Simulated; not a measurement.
# NaTl: single points about a listed cell

How do energy, forces, pressure and gap of NaTl change under further strains and shifts, distortions that keep the symmetry? Each case is one self-consistent run.

Method: DFT PBEsol, scalar-relativistic, plane waves, PAW.

1 further run of the same task is left out (set aside as unsound or not needed).

## 1. The structure to begin with

The structure is cubic, space group Fd-3m (No. 227). The conventional cell has a = 7.471 Å, b = 7.471 Å, c = 7.471 Å, α = 90.00°, β = 90.00°, γ = 90.00°. Around Na (site symmetry -43m) lie 4 Na at 3.23 Å and 4 Tl at 3.23 Å. Tl (site symmetry -43m) is surrounded by 4 Na at 3.23 Å and 4 Tl at 3.23 Å.

Coordinates:

```cif
data_structure
_symmetry_space_group_name_H-M 'Fd-3m:1'
_symmetry_Int_Tables_number 227
_cell_length_a 7.4706
_cell_length_b 7.4706
_cell_length_c 7.4706
_cell_angle_alpha 90.000
_cell_angle_beta 90.000
_cell_angle_gamma 90.000
_cell_volume 416.93
loop_
_atom_site_label
_atom_site_type_symbol
_atom_site_symmetry_multiplicity
_atom_site_Wyckoff_symbol
_atom_site_fract_x
_atom_site_fract_y
_atom_site_fract_z
_atom_site_occupancy
Na1 Na 8 a 0.50000 0.00000 0.50000 1
Tl1 Tl 8 b 0.00000 0.00000 0.50000 1
```

The structure comes from the Crystallography Open Database.

## 2. A change within the space group

The change: strain xx, yy, zz, yz, xz, xy = -1.9, -1.9, -1.9, +0.0, +0.0, +0.0 %.

input.yaml

```yaml
crystal:
  lattice:
    - [0.0, 3.663134004, 3.663134004]
    - [3.663134004, 0.0, 3.663134004]
    - [3.663134004, 3.663134004, 0.0]
  atoms:
    - { symbol: Na, position: [0.5, 0.5, 0.5] }
    - { symbol: Na, position: [0.75, 0.75, 0.75] }
    - { symbol: Tl, position: [0.0, 0.0, 0.0] }
    - { symbol: Tl, position: [0.25, 0.25, 0.25] }
basis:
  ecutwfc: 420
kpoints:
  mp_grid: { grid: [10, 10, 10] }
hamiltonian:
  xc: pbesol
scf:
  occupations: { method: gaussian, width: 0.1 }
output:
  forces: true
  stress: true
  eigenvalues: true
  populations: true
```

Run with:

```bash
$ dft run input.yaml --threads 1 --pin off --max-ram 1331MiB --backend cpu --events-out ev --progress --plain --runs-dir out
```

What it wrote (excerpt; [...] marks lines left out):

```text
Warning: RAYON_NUM_THREADS=1 ignored (pool sized by the plan → 1); use --threads N
[...]
Pseudopotentials: kind: paw
Pseudopotential: Na, paw, valence charge 9, recommended cutoff 420 eV (normal), Na.paw
Pseudopotential: Tl, paw, valence charge 13, recommended cutoff 420 eV (normal), Tl.paw
Functional definition: PBEsol
[...]
Crystal: 4 atoms, lattice volume = 98.308 Å³
Basis set: ecut = 420 eV, 1917 PW (Γ), exchange–correlation on 72×72×72 points (8 copies of the dense FFT grid, shifted against one another)
Bands: 27, of which v1, the nominal top of the filled ones, is band 22 counted from 1 (21 counted from 0)
Symmetry: 48 space group operations
Space group: Fd-3m (ITA 227), of the structure as read, at distance tolerance 4.6e-5 Å
k-points: 47 of 1000
[...]
SCF iter   1: F=—  HF=-25543.598254 eV  |F-HF|=—  |Δ(HF+E_count)|=         —  Δρ=2.79e-3  dr2=5.55e-3  ethr=1.77e-3  ⟨swp⟩=5.7  Hψ=5144  notcnv=0
[...]
SCF iter   7: F=-25543.591460 eV  HF=-25543.591460 eV  |F-HF|=5.87e-9  |Δ(HF+E_count)|=   2.11e-7  Δρ=5.42e-6  dr2=2.55e-8  ethr=2.27e-10  ⟨swp⟩=4.6  Hψ=6278  notcnv=0
[...]
SCF converged after 7 iterations
Free energy (F): -25543.591460 eV
[...]
E sigma→0 (E₀):  -25543.589456 eV
Entropy (-TS):   -0.004007 eV (-1.002 meV/atom)
Fermi energy:    8.296850 eV
[...]
--- Forces (eV/Å), atoms counted from 1 ---
  atom   1  Na     0.00000000    -0.00000000     0.00000000
  atom   2  Na     0.00000000     0.00000000    -0.00000000
  atom   3  Tl     0.00000000    -0.00000000     0.00000000
  atom   4  Tl    -0.00000000     0.00000000     0.00000000
[...]
--- Stress (GPa, compression-positive) ---
        1.660940       0.000000       0.000000
        0.000000       1.660940       0.000000
        0.000000      -0.000000       1.660940
  P = ⅓ Tr σ = 1.6609 GPa (16.609 kbar)
--- Band table (eV; the first three rows and the last of 47) ---
  k-point 0: bands = ["-44.5140", "-44.5023", "-16.6262", "-16.6262", "-16.6262", "-16.5788", "-16.5788", "-16.5788", "-3.6870", "-3.6870", "-3.6870", "-3.6523", "-3.6523", "-3.2345", "-3.2345", "-3.2345", "-3.1575", "-3.1575", "-1.0048", "5.6810", "9.0995", "9.0995", "9.0995", "9.9775", [...]
--- Löwdin populations: 4 sites ---
  site symbol       q [e]
     0     Na      8.2870
     1     Na      8.2870
     2     Tl     13.6818
     3     Tl     13.6818
  spilling = 0.001415 (of n_electrons = 44.000000)
```

Wall time 4.8 s (1 thread of an x86-64 CPU, shared host); peak memory 0.5 GiB.

Per atom:

```tsv
atom	Löwdin electrons
Na1	8.29
Na2	8.29
Tl3	13.68
Tl4	13.68
```

## 3. A distortion that keeps the symmetry

What differs from the listed cell: strain xx, yy, zz, yz, xz, xy = -1.5, -1.5, -1.5, +0.0, +0.0, +0.0 %.

Edit input.yaml of step 2 so:

```diff
@@ -2,5 +2,5 @@
   lattice:
-    - [0.0, 3.663134004, 3.663134004]
-    - [3.663134004, 0.0, 3.663134004]
-    - [3.663134004, 3.663134004, 0.0]
+    - [0.0, 3.680204325, 3.680204325]
+    - [3.680204325, 0.0, 3.680204325]
+    - [3.680204325, 3.680204325, 0.0]
   atoms:
@@ -22,2 +22 @@
   eigenvalues: true
-  populations: true
```

Run with:

```bash
$ dft run input.yaml --threads 1 --pin off --max-ram 1331MiB --backend cpu --events-out ev --progress --plain --runs-dir out
```

What it wrote (excerpt; [...] marks lines left out):

```text
Warning: RAYON_NUM_THREADS=1 ignored (pool sized by the plan → 1); use --threads N
[...]
[... 4 set-up lines as earlier in the session ...]
[...]
Crystal: 4 atoms, lattice volume = 99.689 Å³
Basis set: ecut = 420 eV, 1917 PW (Γ), exchange–correlation on 72×72×72 points (8 copies of the dense FFT grid, shifted against one another)
Bands: 27, of which v1, the nominal top of the filled ones, is band 22 counted from 1 (21 counted from 0)
[... 2 set-up lines as earlier in the session ...]
k-points: 47 of 1000
[...]
SCF iter   1: F=—  HF=-25543.610294 eV  |F-HF|=—  |Δ(HF+E_count)|=         —  Δρ=2.73e-3  dr2=5.48e-3  ethr=1.77e-3  ⟨swp⟩=5.7  Hψ=5154  notcnv=0
[...]
SCF iter   7: F=-25543.603943 eV  HF=-25543.603943 eV  |F-HF|=1.62e-9  |Δ(HF+E_count)|=   2.20e-7  Δρ=5.20e-6  dr2=2.30e-8  ethr=2.27e-10  ⟨swp⟩=4.6  Hψ=6026  notcnv=0
[...]
SCF converged after 7 iterations
Free energy (F): -25543.603943 eV
[...]
E sigma→0 (E₀):  -25543.601895 eV
Entropy (-TS):   -0.004096 eV (-1.024 meV/atom)
Fermi energy:    8.127524 eV
[...]
--- Forces (eV/Å), atoms counted from 1 ---
  atom   1  Na     0.00000000     0.00000000     0.00000000
  atom   2  Na     0.00000000    -0.00000000     0.00000000
  atom   3  Tl    -0.00000000     0.00000000    -0.00000000
  atom   4  Tl     0.00000000     0.00000000     0.00000000
[...]
--- Stress (GPa, compression-positive) ---
        1.243402       0.000000      -0.000000
        0.000000       1.243402       0.000000
       -0.000000      -0.000000       1.243402
  P = ⅓ Tr σ = 1.2434 GPa (12.434 kbar)
--- Band table (eV; the first three rows and the last of 47) ---
[... band rows left out ...]
[...]
```

Run time: 4.4 s. Hardware: 1 thread of an x86-64 CPU, shared host; peak memory 0.51 GiB.

## 4. A distortion that keeps the symmetry

Against the listed cell: strain xx, yy, zz, yz, xz, xy = -0.1, -0.1, -0.1, +0.0, +0.0, +0.0 %.

Edit input.yaml of step 3 so:

```diff
@@ -2,5 +2,5 @@
   lattice:
-    - [0.0, 3.680204325, 3.680204325]
-    - [3.680204325, 0.0, 3.680204325]
-    - [3.680204325, 3.680204325, 0.0]
+    - [0.0, 3.73119117, 3.73119117]
+    - [3.73119117, 0.0, 3.73119117]
+    - [3.73119117, 3.73119117, 0.0]
   atoms:
```

Run with:

```bash
$ dft run input.yaml --threads 1 --pin off --max-ram 1331MiB --backend cpu --events-out ev --progress --plain --runs-dir out
```

What it wrote (excerpt; [...] marks lines left out):

```text
Warning: RAYON_NUM_THREADS=1 ignored (pool sized by the plan → 1); use --threads N
[...]
[... 4 set-up lines as earlier in the session ...]
[...]
Crystal: 4 atoms, lattice volume = 103.890 Å³
Basis set: ecut = 420 eV, 2085 PW (Γ), exchange–correlation on 72×72×72 points (8 copies of the dense FFT grid, shifted against one another)
Bands: 27, of which v1, the nominal top of the filled ones, is band 22 counted from 1 (21 counted from 0)
[... 1 set-up line as earlier in the session ...]
Space group: Fd-3m (ITA 227), of the structure as read, at distance tolerance 4.7e-5 Å
k-points: 47 of 1000
[...]
SCF iter   1: F=—  HF=-25543.628549 eV  |F-HF|=—  |Δ(HF+E_count)|=         —  Δρ=2.53e-3  dr2=5.29e-3  ethr=1.77e-3  ⟨swp⟩=5.8  Hψ=5113  notcnv=0
[...]
SCF iter   7: F=-25543.621805 eV  HF=-25543.621805 eV  |F-HF|=1.80e-9  |Δ(HF+E_count)|=   2.14e-7  Δρ=2.58e-6  dr2=6.84e-9  ethr=2.27e-10  ⟨swp⟩=6.1  Hψ=5580  notcnv=0
[...]
SCF converged after 7 iterations
Free energy (F): -25543.621805 eV
[...]
E sigma→0 (E₀):  -25543.619315 eV
Entropy (-TS):   -0.004979 eV (-1.245 meV/atom)
Fermi energy:    7.646668 eV
[...]
--- Forces (eV/Å), atoms counted from 1 ---
  atom   1  Na     0.00000000     0.00000000     0.00000000
  atom   2  Na     0.00000000     0.00000000    -0.00000000
  atom   3  Tl     0.00000000     0.00000000    -0.00000000
  atom   4  Tl     0.00000000     0.00000000     0.00000000
[...]
--- Stress (GPa, compression-positive) ---
        0.162744      -0.000000       0.000000
       -0.000000       0.162744       0.000000
        0.000000      -0.000000       0.162744
  P = ⅓ Tr σ = 0.1627 GPa (1.627 kbar)
--- Band table (eV; the first three rows and the last of 47) ---
[... band rows left out ...]
[...]
```

Run time: 4.8 s. Hardware: 1 thread of an x86-64 CPU, shared host; peak memory 0.51 GiB.

## 5. All points side by side

```
step                                  case  energy (meV/atom)  pressure (GPa)  largest force (eV/Å)  gap on the mesh (eV)
   2       a change within the space group               +0.0             1.7                  0.00                  0.00
   3  a distortion that keeps the symmetry               -3.1             1.2                  0.00                  0.00
   4  a distortion that keeps the symmetry               -7.5             0.2                  0.00                  0.00
```

Energies are counted from step 2, with the smearing taken to zero. A gap of 0.00 means none on the mesh at this level.

**Reading.** The distorted cells of the listed formula and level show no gap on the mesh. The runs treat Tl without spin-orbit coupling.
